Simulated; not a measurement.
**CdS: single points about a listed cell**

Aim: see how energy, forces, stress and gap of CdS answer to random distortions, swapped elements, other functionals. Nothing is relaxed unless a step says so.

Method: DFT PBEsol, scalar-relativistic, plane waves, PAW.

## (1) Starting point

The structure is cubic, space group Fm-3m (No. 225). The conventional cell has a = 5.506 Å, b = 5.506 Å, c = 5.506 Å, α = 90.00°, β = 90.00°, γ = 90.00°. Cd (site symmetry m-3m) is surrounded by 6 S at 2.75 Å. S (site symmetry m-3m) is surrounded by 6 Cd at 2.75 Å.

As a file:

```xyz
2
Lattice="0.0000 2.7532 2.7532 2.7532 0.0000 2.7532 2.7532 2.7532 0.0000" Properties=species:S:1:pos:R:3 pbc="T T T"
Cd    0.0000    0.0000    0.0000
S     2.7532    2.7532    2.7532
```

The structure comes from the Materials Project (structure only).

## (2) Substitution of an element, cell strained: S → Se, first probe

What differs from the listed cell: Se takes all sites of S, and lengths are scaled by 1.036 as a first guess of the size; strain xx, yy, zz, yz, xz, xy = +1.5, +1.5, +1.5, +0.0, +0.0, +0.0 %.

The input, input.yaml:

```yaml
crystal:
  lattice:
    - [0.0, 2.8956643364, 2.8956643364]
    - [2.8956643364, 0.0, 2.8956643364]
    - [2.8956643364, 2.8956643364, 0.0]
  atoms:
    - { symbol: Cd, position: [0.0, 0.0, 0.0] }
    - { symbol: Se, position: [0.5, 0.5, 0.5] }
basis:
  ecutwfc: 420
kpoints:
  mp_grid: { grid: [6, 6, 6] }
hamiltonian:
  xc: pbesol
scf:
  occupations: { method: gaussian, width: 0.1 }
output:
  forces: true
  stress: true
  eigenvalues: true
```

On the command line:

```console
dft run input.yaml --threads 1 --pin off --max-ram 1331MiB --backend cpu --events-out ev --progress --plain --runs-dir out
```

Output (excerpt; [...] marks lines left out):

```text
[...]
SCF converged after 6 iterations
Free energy (F): -13609.155904 eV
[...]
E sigma→0 (E₀):  -13609.153923 eV
Entropy (-TS):   -0.003962 eV (-1.981 meV/atom)
Fermi energy:    9.526421 eV
[...]
--- Forces (eV/Å), atoms counted from 1 ---
  atom   1  Cd    -0.00000000     0.00000000     0.00000000
  atom   2  Se     0.00000000    -0.00000000     0.00000000
[...]
--- Stress (GPa, compression-positive) ---
       -4.849762      -0.000000       0.000000
        0.000000      -4.849762       0.000000
        0.000000       0.000000      -4.849762
  P = ⅓ Tr σ = -4.8498 GPa (-48.498 kbar)
--- Band table (eV; the first three rows and the last of 16) ---
  k-point 0: bands = ["-92.2394", "-53.3378", "-53.3378", "-53.3378", "-37.2798", "-37.2798", "-37.2772", "-37.2772", "-37.2772", "-3.2752", "1.6862", "1.6862", "1.7039", "1.7039", "1.7039", "8.9151", "8.9151", "8.9151", "9.3984", "18.0845", "18.0845", "18.0845"]
[...]
```

It took 0.86 s on 1 thread of an x86-64 CPU, shared host; peak memory 0.41 GiB.

## (3) One element swapped, cell strained: S → Se

Changes to input.yaml since step 2:

```diff
@@ -11,3 +11,3 @@
 kpoints:
-  mp_grid: { grid: [6, 6, 6] }
+  mp_grid: { grid: [12, 12, 12] }
 hamiltonian:
```

On the command line:

```console
dft run input.yaml --threads 1 --pin off --max-ram 1331MiB --backend cpu --events-out ev --progress --plain --runs-dir out
```

Output (excerpt; [...] marks lines left out):

```text
Warning: RAYON_NUM_THREADS=1 ignored (pool sized by the plan → 1); use --threads N
[...]
Pseudopotentials: kind: paw
Pseudopotential: Cd, paw, valence charge 20, recommended cutoff 420 eV (normal), Cd.paw
Pseudopotential: Se, paw, valence charge 16, recommended cutoff 420 eV (normal), Se.paw
Functional definition: PBEsol
[...]
Crystal: 2 atoms, lattice volume = 48.560 Å³
Basis set: ecut = 420 eV, 941 PW (Γ), exchange–correlation on 60×60×60 points (8 copies of the dense FFT grid, shifted against one another)
Bands: 22, of which v1, the nominal top of the filled ones, is band 18 counted from 1 (17 counted from 0)
Symmetry: 48 space group operations
Space group: Fm-3m (ITA 225), of the structure as read, at distance tolerance 3.6e-5 Å
k-points: 72 of 1728
[...]
SCF iter   1: F=—  HF=-13609.161719 eV  |F-HF|=—  |Δ(HF+E_count)|=         —  Δρ=4.55e-3  dr2=1.20e-2  ethr=1.77e-3  ⟨swp⟩=5.6  Hψ=6416  notcnv=0
[...]
SCF iter   6: F=-13609.158548 eV  HF=-13609.158548 eV  |F-HF|=3.36e-8  |Δ(HF+E_count)|=   4.45e-8  Δρ=7.97e-6  dr2=2.18e-8  ethr=2.78e-10  ⟨swp⟩=5.0  Hψ=6946  notcnv=0
[...]
SCF converged after 6 iterations
Free energy (F): -13609.158548 eV
[...]
E sigma→0 (E₀):  -13609.156772 eV
Entropy (-TS):   -0.003553 eV (-1.777 meV/atom)
Fermi energy:    9.513573 eV
[...]
--- Forces (eV/Å), atoms counted from 1 ---
  atom   1  Cd    -0.00000000     0.00000000    -0.00000000
  atom   2  Se     0.00000000    -0.00000000     0.00000000
[...]
--- Stress (GPa, compression-positive) ---
       -4.973351       0.000000      -0.000000
       -0.000000      -4.973351      -0.000000
        0.000000       0.000000      -4.973351
  P = ⅓ Tr σ = -4.9734 GPa (-49.734 kbar)
--- Band table (eV; the first three rows and the last of 72) ---
  k-point 0: bands = ["-92.2376", "-53.3360", "-53.3360", "-53.3360", "-37.2938", "-37.2938", "-37.2912", "-37.2912", "-37.2912", "-3.2810", "1.6879", "1.6879", "1.7058", "1.7058", "1.7058", "8.9099", "8.9099", "8.9099", "9.3967", "18.0834", "18.0834", "18.0834"]
[...]
```

Wall time 2 s (1 thread of an x86-64 CPU, shared host); peak memory 0.47 GiB.

## (4) Changed: mp_grid.grid [6, 6, 6], scf.algorithm direct_min

Changes to input.yaml since step 3:

```diff
@@ -11,3 +11,3 @@
 kpoints:
-  mp_grid: { grid: [12, 12, 12] }
+  mp_grid: { grid: [6, 6, 6] }
 hamiltonian:
@@ -16,5 +16,6 @@
   occupations: { method: gaussian, width: 0.1 }
+  algorithm: direct_min
 output:
   forces: true
+  eigenvalues: true
   stress: true
-  eigenvalues: true
```

On the command line:

```console
dft run input.yaml --threads 1 --pin off --max-ram 1331MiB --backend cpu --events-out ev --progress --plain --runs-dir out
```

Output (excerpt; [...] marks lines left out):

```text
Warning: RAYON_NUM_THREADS=1 ignored (pool sized by the plan → 1); use --threads N
[...]
[... 4 set-up lines as earlier in the session ...]
[...]
Crystal: 2 atoms, lattice volume = 48.560 Å³
Basis set: ecut = 420 eV, 941 PW (Γ), exchange–correlation on 60×60×60 points (8 copies of the dense FFT grid, shifted against one another)
Bands: 22, of which v1, the nominal top of the filled ones, is band 18 counted from 1 (17 counted from 0)
[... 2 set-up lines as earlier in the session ...]
k-points: 16 of 216
[...]
SCF iter   1: F=—  HF=-13609.159080 eV  |F-HF|=—  |Δ(HF+E_count)|=         —  Δρ=4.27e-3  dr2=1.02e-2  ethr=1.77e-3  ⟨swp⟩=7.3  Hψ=1380  notcnv=0
[...]
SCF iter   5: F=-13609.155904 eV  HF=-13609.155904 eV  |F-HF|=6.00e-9  |Δ(HF+E_count)|=   1.62e-7  Δρ=4.27e-6  dr2=3.87e-9  ethr=1.36e-9  ⟨swp⟩=3.6  Hψ=838  notcnv=0
[...]
SCF converged after 5 iterations
Stability not checked: this state was not tested for a lower state beside it, because a direct minimisation reached the state, and no test of it is asked (direct_minimisation; see scf.lower_state_search)
Free energy (F): -13609.155904 eV
[...]
E sigma→0 (E₀):  -13609.153923 eV
Entropy (-TS):   -0.003962 eV (-1.981 meV/atom)
Fermi energy:    9.526451 eV
[...]
--- Forces (eV/Å), atoms counted from 1 ---
  atom   1  Cd     0.00000000    -0.00000000     0.00000000
  atom   2  Se     0.00000000    -0.00000000     0.00000000
[...]
--- Stress (GPa, compression-positive) ---
       -4.849751       0.000000       0.000000
        0.000000      -4.849751       0.000000
       -0.000000       0.000000      -4.849751
  P = ⅓ Tr σ = -4.8498 GPa (-48.498 kbar)
--- Band table (eV; the first three rows and the last of 16) ---
[... band rows left out ...]
[...]
```

Run time: 1.6 s. Hardware: 1 thread of an x86-64 CPU, shared host; peak memory 0.42 GiB.

```tsv
run	ending	energy change	pressure (GPa)	gap (eV)	force (eV/Å)	cycles	time
step 3	converged	0	-5.0	0.00	0.00	6	2 s
variant	converged	+1.3 meV/atom	-4.8	0.00	0.00	5	1.6 s
```

Changing the k-point mesh and solver moves the energy by +1.3 meV/atom. The energy is not variational in the mesh, so the sign tells nothing. Of the settings changed, the mesh is the one that moves energies this far.

## (5) Functional and cell changed: LDA

Against the listed cell: strain xx, yy, zz, yz, xz, xy = +3.8, +3.8, +3.8, +0.0, +0.0, +0.0 %.

The input, input.yaml:

```yaml
crystal:
  lattice:
    - [0.0, 2.8580324666, 2.8580324666]
    - [2.8580324666, 0.0, 2.8580324666]
    - [2.8580324666, 2.8580324666, 0.0]
  atoms:
    - { symbol: Cd, position: [0.0, 0.0, 0.0] }
    - { symbol: S, position: [0.5, 0.5, 0.5] }
basis:
  ecutwfc: 420
kpoints:
  mp_grid: { grid: [12, 12, 12] }
hamiltonian:
  xc: lda
scf:
  occupations: { method: gaussian, width: 0.05 }
output:
  forces: true
  stress: true
  eigenvalues: true
```

On the command line:

```console
dft run input.yaml --threads 1 --pin off --max-ram 1331MiB --backend cpu --events-out ev --progress --plain --runs-dir out
```

Output (excerpt; [...] marks lines left out):

```text
Warning: RAYON_NUM_THREADS=1 ignored (pool sized by the plan → 1); use --threads N
[...]
[... 2 set-up lines as earlier in the session ...]
Pseudopotential: S, paw, valence charge 6, recommended cutoff 420 eV (normal), S.paw
Functional definition: SPW92
[...]
Crystal: 2 atoms, lattice volume = 46.691 Å³
Basis set: ecut = 420 eV, 941 PW (Γ)
Bands: 17, of which v1, the nominal top of the filled ones, is band 13 counted from 1 (12 counted from 0)
[... 2 set-up lines as earlier in the session ...]
k-points: 72 of 1728
[...]
SCF iter   1: F=—  HF=-8988.131406 eV  |F-HF|=—  |Δ(HF+E_count)|=         —  Δρ=8.92e-3  dr2=3.72e-2  ethr=1.77e-3  ⟨swp⟩=5.0  Hψ=5739  notcnv=0
[...]
SCF iter   7: F=-8988.119693 eV  HF=-8988.119693 eV  |F-HF|=7.28e-11  |Δ(HF+E_count)|=   1.05e-8  Δρ=1.04e-6  dr2=1.92e-10  ethr=1.17e-10  ⟨swp⟩=1.8  Hψ=4224  notcnv=0
[...]
SCF converged after 7 iterations
Free energy (F): -8988.119693 eV
[...]
E sigma→0 (E₀):  -8988.119562 eV
Entropy (-TS):   -0.000262 eV (-0.131 meV/atom)
Fermi energy:    7.457851 eV
[...]
--- Forces (eV/Å), atoms counted from 1 ---
  atom   1  Cd    -0.00000000     0.00000000     0.00000000
  atom   2  S      0.00000000     0.00000000    -0.00000000
[...]
--- Stress (GPa, compression-positive) ---
      -11.637697       0.000000       0.000000
        0.000000     -11.637697       0.000000
        0.000000       0.000000     -11.637697
  P = ⅓ Tr σ = -11.6377 GPa (-116.377 kbar)
--- Band table (eV; the first three rows and the last of 72) ---
  k-point 0: bands = ["-93.8610", "-55.0064", "-55.0064", "-55.0064", "-4.5909", "-0.0240", "-0.0240", "-0.0216", "-0.0216", "-0.0216", "6.8626", "6.8626", "6.8626", "7.5204", "16.4367", "16.4367", "16.4367"]
[...]
```

Run time: 1.8 s. Hardware: 1 thread of an x86-64 CPU, shared host; peak memory 0.44 GiB.

(Continued in part 2 of 2.)
